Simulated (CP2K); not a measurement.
Runs of CP2K 2026.2 on GaGeTe. Symmetry: R-3m, No. 166, trigonal system. Conventional cell: a = 4.072 Å, b = 4.072 Å, c = 36.015 Å, α = 90.00°, β = 90.00°, γ = 120.00°. Te (site symmetry 3m) is surrounded by 3 Ga at 2.67 Å. Ge (site symmetry 3m) has 1 Ga at 2.44 Å and 3 Ge at 2.48 Å as nearest neighbours. Ga (site symmetry 3m) has 1 Ge at 2.44 Å and 3 Te at 2.67 Å as nearest neighbours. The cell is a database's computed one.

```csv
task,level,potentials or basis,smearing,EPS_DEFAULT,NGRIDS,MPI ranks,CUTOFF of the grids,points a segment of the path (NPOINTS),gap on the mesh (eV),pressure (GPa),largest force (eV/Å)
single point,PBEsol,"GTH_POTENTIALS Te GTH-BLYP-q6, Ge GTH-BLYP-q4, Ga GTH-BLYP-q13; DZVP-MOLOPT-SR-GTH basis",fermi-dirac 0.05 eV,1.0E-9,5,4,450 Ry,-,0.25,0.4,0.20
single point,PBEsol,"POTENTIAL_UZH Te GTH-SCAN-q6, Ge GTH-SCAN-q4, Ga GTH-SCAN-q13; DZVP-MOLOPT-SR-GTH basis",fermi-dirac 0.05 eV,1.0E-9,5,4,450 Ry,-,0.33,-0.5,0.17
band structure,LDA,"GTH_POTENTIALS Te GTH-PADE-q6, Ge GTH-PADE-q4, Ga GTH-PADE-q13; TZVP-MOLOPT-PBE-GTH basis",fermi-dirac 0.01 eV,1.0E-9,5,4,450 Ry,8,0.14,-2.2,0.11
single point,PBEsol,"POTENTIAL_UZH Te GTH-PBE0-q6, Ge GTH-PBE0-q4, Ga GTH-PBE0-q13; DZVP-MOLOPT-SR-GTH basis",fermi-dirac 0.05 eV,1.0E-9,5,4,450 Ry,-,0.27,(b),(a)
band structure,LDA,"GTH_POTENTIALS Te GTH-PADE-q6, Ge GTH-PADE-q4, Ga GTH-PADE-q13; TZVP-MOLOPT-PBE-GTH basis",fermi-dirac 0.0259 eV,1.0E-9,4,3,450 Ry,6,0.14,-2.2,0.11
band structure,r2SCAN,"POTENTIAL_UZH Te GTH-SCAN-q6, Ge GTH-SCAN-q4, Ga GTH-SCAN-q13; TZVP-MOLOPT-SCAN-GTH basis",fermi-dirac 0.05 eV,1.0E-10,4,4,675 Ry,6,0.54,-1.1,0.25
single point,PBEsol,"GTH_POTENTIALS Te GTH-PADE-q6, Ge GTH-PADE-q4, Ga GTH-PADE-q13; DZVP-MOLOPT-SR-GTH basis",fermi-dirac 0.05 eV,1.0E-9,5,4,450 Ry,-,0.21,-1.3,(c)
```

Alike in all rows: no spin polarisation; cell as given; k mesh 8 × 8 × 8.

Question: Fill in the values left out.

Answer: (a) 0.27; (b) 1.1; (c) 0.15.

Caveats: spin-orbit coupling is left out, which moves the levels of the heavy elements; the basis of atomic orbitals isn't converged, which shifts pressures, moduli and gaps; the potentials were made for another functional, which shifts forces and pressure (some runs); this functional lacks dispersion, which binds the layers, so the pressure and a relaxed spacing across them are unreliable (some runs).

A k mesh can miss the band edges, and the runs leave out spin-orbit coupling on Ga, Ge, Te.

Not every run made on this cell is shown here.

Wall-clock times with 6 atoms in the input: PBEsol single point (4 runs), 25 to 27 s each on 4 MPI ranks; LDA band structure (2 runs), 80 s to 2.3 min each on 3 to 4 MPI ranks; r2SCAN band structure, 6.1 min on 4 MPI ranks. They ran on various Arm Neoverse and Intel Xeon processors. Launch command of the longest: `OMP_NUM_THREADS=1 mpirun -n 4 cp2k.psmp -i gagete_bands.inp -o gagete_bands.out`. This isn't a like-for-like benchmark. The hosts were shared, so the times are rough.
